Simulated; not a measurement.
**FH₃O₂SSi: Born-Oppenheimer dynamics**

Aim: follow FH₃O₂SSi for 50 steps with a Langevin thermostat (1500 K) and see how far bonds stretch and how energy moves between motion and potential.

Method: r2SCAN/6-31G* with D3(BJ) with three-body dispersion; program: unnamed code, Gaussian basis.

**1. The relaxed structure**

An earlier PBE0-D4 in a triple-zeta def2 set relaxation fixed the geometry.

SMILES `O[Si](O)(F)S`, 8 atoms, charge 0, spin multiplicity 1.

Atoms are counted from 1 here; the program's logs count them from 0.

Bond lengths: O1–Si2 1.625 Å, O1–H6 0.959 Å, Si2–O3 1.618 Å, Si2–F4 1.594 Å, Si2–S5 2.109 Å, O3–H7 0.959 Å, S5–H8 1.344 Å. Angles: Si2–O1–H6 118.2°, O1–Si2–O3 108.5°, O1–Si2–F4 109.5°, O1–Si2–S5 110.6°, O3–Si2–F4 109.5°, O3–Si2–S5 110.7°, F4–Si2–S5 108.1°, Si2–O3–H7 118.0°, Si2–S5–H8 93.2°.

**2. The run**

Contents of in.yaml:

```yaml
crystal:
  periodic: [false, false, false]
  atoms:
    - {symbol: O, position_ang: [0.170461, 1.617513, 0.221427]}
    - {symbol: Si, position_ang: [0.036673, 0.029372, -0.095763]}
    - {symbol: O, position_ang: [1.523667, -0.586193, -0.266918]}
    - {symbol: F, position_ang: [-0.781830, -0.176642, -1.447417]}
    - {symbol: S, position_ang: [-1.003761, -0.950635, 1.454979]}
    - {symbol: H, position_ang: [-0.632742, 2.138324, 0.272006]}
    - {symbol: H, position_ang: [2.128762, -0.142802, -0.864803]}
    - {symbol: H, position_ang: [-1.348930, -1.986037, 0.670689]}
basis:
  gaussian: {orbitals: "6-31G*"}
hamiltonian: {xc: {name: r2SCAN}, dispersion: d3bjatm}
md: {timestep: 1 fs, n_steps: 50, ensemble: nvt_langevin, temperature: 1500, initial_velocities: maxwell_boltzmann, friction: 0.01, seed: 976}
```

The run is started by

```sh
> dft run in.yaml --threads 4 --pin off --events-out ev --progress --plain --max-ram 10444MiB
```

What it wrote:

```text
Functional definition: r2SCAN
  name "r2SCAN"
  cite "Furness, Kaplan, Ning, Perdew & Sun, J. Phys. Chem. Lett. 11, 8208 (2020) doi:10.1021/acs.jpclett.0c02405"
  cite "Furness, Kaplan, Ning, Perdew & Sun, J. Phys. Chem. Lett. 11, 9248 (2020) doi:10.1021/acs.jpclett.0c03077"
  parent r2scan
  parameter k0 = 0.174
  parameter k1 = 0.065
  parameter a1 = 4.9479
  exchange = r2scan_x(k0 = k0, k1 = k1, a1 = a1)
  correlation = r2scan_c
950 factors; their error is unknown
mean field evaluation 1: about -25563.5618 eV, gradient 7.2e1 eV
mean field evaluation 2: about -25547.9229 eV, gradient 1.2e2 eV
mean field evaluation 4: about -25572.1150 eV, gradient 4.8e0 eV
mean field evaluation 8: about -25572.1517 eV, gradient 9.2e-2 eV
mean field evaluation 16: about -25572.0869 eV, gradient 3.2e-5 eV
mean field -25572.08689632 eV, -939.7568600568 hartree, gradient 3.2e-5 eV, S^2 0.000000; 0 other end points of the search recorded, 0 dependent functions left out
the calculation of the forces begins
reference -25572.08690592 eV, -939.7568604094 hartree; 29, 29 occupied and 60, 60 virtual orbitals, 950 factors
md step     0: t =     0.00 fs  T =  1312.5 K  F+E_penalty+E_count = -25572.13387708 eV  E_kin = 1.357230 eV  (27 SCF iters)
these checks for a lower state are left out or cut short: starts, cluster_reference, orbital_swaps, neighbouring_geometries, increment
950 factors; their error is unknown
mean field -25571.94522479 eV, -939.7516537241 hartree, gradient 1.5e-5 eV, S^2 0.000000; 0 other end points of the search recorded, 0 dependent functions left out
the calculation of the forces begins
reference -25571.94523440 eV, -939.7516540772 hartree; 29, 29 occupied and 60, 60 virtual orbitals, 950 factors
md step     1: t =     1.00 fs  T =  1211.9 K  F+E_penalty+E_count = -25571.99224678 eV  E_kin = 1.253156 eV  (29 SCF iters, 3 dispersion substeps)
these checks for a lower state are left out or cut short: starts, cluster_reference, orbital_swaps, neighbouring_geometries, increment
950 factors; their error is unknown
mean field -25571.83512170 eV, -939.7476075103 hartree, gradient 7.7e-6 eV, S^2 0.000000; 0 other end points of the search recorded, 0 dependent functions left out
the calculation of the forces begins
reference -25571.83513132 eV, -939.7476078636 hartree; 29, 29 occupied and 60, 60 virtual orbitals, 950 factors
md step     2: t =     2.00 fs  T =  1188.9 K  F+E_penalty+E_count = -25571.88215066 eV  E_kin = 1.229420 eV  (28 SCF iters, 3 dispersion substeps)
[... from here on, the SCF cycles and remarks between the steps are left out ...]
md step     3: t =     3.00 fs  T =  1113.9 K  F+E_penalty+E_count = -25571.89976378 eV  E_kin = 1.151882 eV  (29 SCF iters, 3 dispersion substeps)
md step     4: t =     4.00 fs  T =  1259.3 K  F+E_penalty+E_count = -25571.78369002 eV  E_kin = 1.302203 eV  (30 SCF iters, 3 dispersion substeps)
md step     5: t =     5.00 fs  T =  1208.8 K  F+E_penalty+E_count = -25571.59323766 eV  E_kin = 1.249961 eV  (29 SCF iters, 3 dispersion substeps)
md step     6: t =     6.00 fs  T =  1255.7 K  F+E_penalty+E_count = -25571.50401624 eV  E_kin = 1.298485 eV  (28 SCF iters, 3 dispersion substeps)
md step     7: t =     7.00 fs  T =  1241.3 K  F+E_penalty+E_count = -25571.55851323 eV  E_kin = 1.283616 eV  (29 SCF iters, 3 dispersion substeps)
md step     8: t =     8.00 fs  T =  1266.0 K  F+E_penalty+E_count = -25571.63287347 eV  E_kin = 1.309163 eV  (29 SCF iters, 3 dispersion substeps)
md step     9: t =     9.00 fs  T =  1157.5 K  F+E_penalty+E_count = -25571.53899482 eV  E_kin = 1.196905 eV  (28 SCF iters, 3 dispersion substeps)
md step    10: t =    10.00 fs  T =   898.3 K  F+E_penalty+E_count = -25571.40136944 eV  E_kin = 0.928913 eV  (29 SCF iters, 3 dispersion substeps)
md step    11: t =    11.00 fs  T =   923.2 K  F+E_penalty+E_count = -25571.50270126 eV  E_kin = 0.954648 eV  (30 SCF iters, 3 dispersion substeps)
md step    12: t =    12.00 fs  T =  1163.1 K  F+E_penalty+E_count = -25571.64334906 eV  E_kin = 1.202748 eV  (29 SCF iters, 3 dispersion substeps)
md step    13: t =    13.00 fs  T =  1177.8 K  F+E_penalty+E_count = -25571.64023303 eV  E_kin = 1.217910 eV  (30 SCF iters, 3 dispersion substeps)
md step    14: t =    14.00 fs  T =  1132.8 K  F+E_penalty+E_count = -25571.59898807 eV  E_kin = 1.171427 eV  (28 SCF iters, 3 dispersion substeps)
md step    15: t =    15.00 fs  T =  1155.6 K  F+E_penalty+E_count = -25571.62191973 eV  E_kin = 1.194980 eV  (28 SCF iters, 3 dispersion substeps)
md step    16: t =    16.00 fs  T =  1308.0 K  F+E_penalty+E_count = -25571.72992509 eV  E_kin = 1.352582 eV  (30 SCF iters, 3 dispersion substeps)
md step    17: t =    17.00 fs  T =  1400.2 K  F+E_penalty+E_count = -25571.79018109 eV  E_kin = 1.447907 eV  (29 SCF iters, 3 dispersion substeps)
md step    18: t =    18.00 fs  T =  1222.6 K  F+E_penalty+E_count = -25571.66173410 eV  E_kin = 1.264253 eV  (28 SCF iters, 3 dispersion substeps)
md step    19: t =    19.00 fs  T =  1228.7 K  F+E_penalty+E_count = -25571.61601604 eV  E_kin = 1.270589 eV  (29 SCF iters, 3 dispersion substeps)
md step    20: t =    20.00 fs  T =  1438.7 K  F+E_penalty+E_count = -25571.76395083 eV  E_kin = 1.487770 eV  (28 SCF iters, 3 dispersion substeps)
md step    21: t =    21.00 fs  T =  1381.6 K  F+E_penalty+E_count = -25571.75096697 eV  E_kin = 1.428664 eV  (28 SCF iters, 3 dispersion substeps)
md step    22: t =    22.00 fs  T =  1205.1 K  F+E_penalty+E_count = -25571.59385918 eV  E_kin = 1.246218 eV  (30 SCF iters, 3 dispersion substeps)
md step    23: t =    23.00 fs  T =  1277.6 K  F+E_penalty+E_count = -25571.49289299 eV  E_kin = 1.321133 eV  (30 SCF iters, 3 dispersion substeps)
md step    24: t =    24.00 fs  T =  1207.2 K  F+E_penalty+E_count = -25571.50999560 eV  E_kin = 1.248369 eV  (30 SCF iters, 3 dispersion substeps)
md step    25: t =    25.00 fs  T =  1271.2 K  F+E_penalty+E_count = -25571.56511541 eV  E_kin = 1.314488 eV  (29 SCF iters, 3 dispersion substeps)
md step    26: t =    26.00 fs  T =  1335.4 K  F+E_penalty+E_count = -25571.50534422 eV  E_kin = 1.380870 eV  (29 SCF iters, 3 dispersion substeps)
md step    27: t =    27.00 fs  T =  1197.5 K  F+E_penalty+E_count = -25571.34554540 eV  E_kin = 1.238325 eV  (29 SCF iters, 3 dispersion substeps)
md step    28: t =    28.00 fs  T =  1230.3 K  F+E_penalty+E_count = -25571.37273536 eV  E_kin = 1.272187 eV  (29 SCF iters, 3 dispersion substeps)
md step    29: t =    29.00 fs  T =  1218.1 K  F+E_penalty+E_count = -25571.45614273 eV  E_kin = 1.259663 eV  (29 SCF iters, 3 dispersion substeps)
md step    30: t =    30.00 fs  T =  1222.3 K  F+E_penalty+E_count = -25571.40569622 eV  E_kin = 1.263929 eV  (30 SCF iters, 3 dispersion substeps)
md step    31: t =    31.00 fs  T =  1094.9 K  F+E_penalty+E_count = -25571.32562777 eV  E_kin = 1.132224 eV  (31 SCF iters, 3 dispersion substeps)
md step    32: t =    32.00 fs  T =  1219.4 K  F+E_penalty+E_count = -25571.36067573 eV  E_kin = 1.260948 eV  (30 SCF iters, 3 dispersion substeps)
md step    33: t =    33.00 fs  T =  1224.4 K  F+E_penalty+E_count = -25571.49981050 eV  E_kin = 1.266098 eV  (29 SCF iters, 3 dispersion substeps)
md step    34: t =    34.00 fs  T =  1241.8 K  F+E_penalty+E_count = -25571.56685374 eV  E_kin = 1.284141 eV  (30 SCF iters, 3 dispersion substeps)
md step    35: t =    35.00 fs  T =   995.8 K  F+E_penalty+E_count = -25571.44769241 eV  E_kin = 1.029740 eV  (30 SCF iters, 3 dispersion substeps)
md step    36: t =    36.00 fs  T =   946.3 K  F+E_penalty+E_count = -25571.36729833 eV  E_kin = 0.978513 eV  (29 SCF iters, 3 dispersion substeps)
md step    37: t =    37.00 fs  T =   980.1 K  F+E_penalty+E_count = -25571.38875055 eV  E_kin = 1.013490 eV  (30 SCF iters, 3 dispersion substeps)
md step    38: t =    38.00 fs  T =   905.5 K  F+E_penalty+E_count = -25571.34711044 eV  E_kin = 0.936394 eV  (30 SCF iters, 3 dispersion substeps)
md step    39: t =    39.00 fs  T =   860.3 K  F+E_penalty+E_count = -25571.25878341 eV  E_kin = 0.889618 eV  (29 SCF iters, 3 dispersion substeps)
md step    40: t =    40.00 fs  T =   832.8 K  F+E_penalty+E_count = -25571.19747765 eV  E_kin = 0.861160 eV  (30 SCF iters, 3 dispersion substeps)
md step    41: t =    41.00 fs  T =   874.0 K  F+E_penalty+E_count = -25571.20057140 eV  E_kin = 0.903788 eV  (30 SCF iters, 3 dispersion substeps)
md step    42: t =    42.00 fs  T =   858.3 K  F+E_penalty+E_count = -25571.25491331 eV  E_kin = 0.887587 eV  (31 SCF iters, 3 dispersion substeps)
md step    43: t =    43.00 fs  T =   834.4 K  F+E_penalty+E_count = -25571.30681905 eV  E_kin = 0.862794 eV  (31 SCF iters, 3 dispersion substeps)
md step    44: t =    44.00 fs  T =   768.3 K  F+E_penalty+E_count = -25571.32626407 eV  E_kin = 0.794483 eV  (31 SCF iters, 3 dispersion substeps)
md step    45: t =    45.00 fs  T =   832.6 K  F+E_penalty+E_count = -25571.36615726 eV  E_kin = 0.860963 eV  (30 SCF iters, 3 dispersion substeps)
md step    46: t =    46.00 fs  T =   885.4 K  F+E_penalty+E_count = -25571.49189821 eV  E_kin = 0.915577 eV  (29 SCF iters, 3 dispersion substeps)
md step    47: t =    47.00 fs  T =  1019.8 K  F+E_penalty+E_count = -25571.58367071 eV  E_kin = 1.054536 eV  (30 SCF iters, 3 dispersion substeps)
md step    48: t =    48.00 fs  T =  1012.0 K  F+E_penalty+E_count = -25571.57756897 eV  E_kin = 1.046507 eV  (29 SCF iters, 3 dispersion substeps)
md step    49: t =    49.00 fs  T =  1038.3 K  F+E_penalty+E_count = -25571.55877189 eV  E_kin = 1.073729 eV  (29 SCF iters, 3 dispersion substeps)
these checks for a lower state are left out or cut short: starts, cluster_reference, orbital_swaps, neighbouring_geometries, increment
950 factors; their error is unknown
mean field -25571.54170260 eV, -939.7368245572 hartree, gradient 1.3e-5 eV, S^2 0.000000; 0 other end points of the search recorded, 0 dependent functions left out
the calculation of the forces begins
reference -25571.54171217 eV, -939.7368249087 hartree; 29, 29 occupied and 60, 60 virtual orbitals, 950 factors
950 factors; their error is unknown
mean field evaluation 416: about -25571.5417 eV, gradient 1.1e-1 eV
mean field -25571.54170260 eV, -939.7368245572 hartree, gradient 1.3e-5 eV, S^2 0.000000; 1 other end points of the search recorded, 0 dependent functions left out
the calculation of the forces begins
reference -25571.54171217 eV, -939.7368249087 hartree; 29, 29 occupied and 60, 60 virtual orbitals, 950 factors
md step    50: t =    50.00 fs  T =  1105.8 K  F+E_penalty+E_count = -25571.58864711 eV  E_kin = 1.143528 eV  (29 SCF iters, 3 dispersion substeps)
Total energy: -25571.58865668 eV, -939.7385500875 hartree
Atom 0 at     0.210640     1.549030     0.188738 Å, force    -1.313735     3.135250     0.910815 eV/Å
Atom 1 at    -0.018552    -0.000704    -0.091957 Å, force    -0.472591    -2.037266    -0.746048 eV/Å
Atom 2 at     1.493786    -0.581850    -0.372203 Å, force    -0.119167     0.007819    -0.265459 eV/Å
Atom 3 at    -1.003844     0.023595    -1.410973 Å, force     0.716466    -0.762534     1.218360 eV/Å
Atom 4 at    -0.717915    -1.315397     1.552357 Å, force    -0.741475    -0.635423    -2.404550 eV/Å
Atom 5 at    -0.584075     2.166613     0.121970 Å, force     1.447686    -1.130794     0.103028 eV/Å
Atom 6 at     2.174336     0.074817    -0.156679 Å, force    -0.032545    -0.017658    -0.227071 eV/Å
Atom 7 at    -0.440787    -0.470410     2.477805 Å, force     0.515361     1.440606     1.410925 eV/Å
Dipole moment:     0.067942     0.674740     0.260673 e Å
```

It took 78 s on 4 threads of Arm Neoverse V2, shared host.

**3. Frames and traces**

One row in 4; energies are counted from the first frame:

```csv
time (fs),T (K),potential (meV),O1–Si2 (Å)
0.0,1312,0.0,1.625
4.0,1259,350.2,1.562
8.0,1266,501.0,1.523
12.0,1163,490.5,1.539
16.0,1308,404.0,1.614
20.0,1439,369.9,1.698
24.0,1207,623.9,1.755
28.0,1230,761.1,1.786
32.0,1219,773.2,1.756
36.0,946,766.6,1.713
40.0,833,936.4,1.659
44.0,768,807.6,1.607
48.0,1012,556.3,1.584
```

Positions (Å) and forces (eV/Å) at 50.0 fs:

```xyz
8

O     0.211    1.549    0.189   -1.314    3.135    0.911
Si   -0.019   -0.001   -0.092   -0.473   -2.037   -0.746
O     1.494   -0.582   -0.372   -0.119    0.008   -0.265
F    -1.004    0.024   -1.411    0.716   -0.763    1.218
S    -0.718   -1.315    1.552   -0.741   -0.635   -2.405
H    -0.584    2.167    0.122    1.448   -1.131    0.103
H     2.174    0.075   -0.157   -0.033   -0.018   -0.227
H    -0.441   -0.470    2.478    0.515    1.441    1.411
```

**4. What came out**

```
                         quantity                            value
                           length               50 steps of 1.0 fs
temperature, first and last frame                     1312, 1106 K
         temperature, second half  mean 1039 K, from 768 to 1335 K
           swing of the potential                          936 meV
                  range of O1–Si2                 1.522 to 1.786 Å
```

The temperature starts at 1312 K and ranges from 768 to 1439 K; in so small a system it swings widely. The first value differs from the one set because the log counts other degrees of freedom than the draw of velocities did. O1–Si2 swings most, by 0.26 Å; no bond breaks. A run of 50 fs gives no averages.
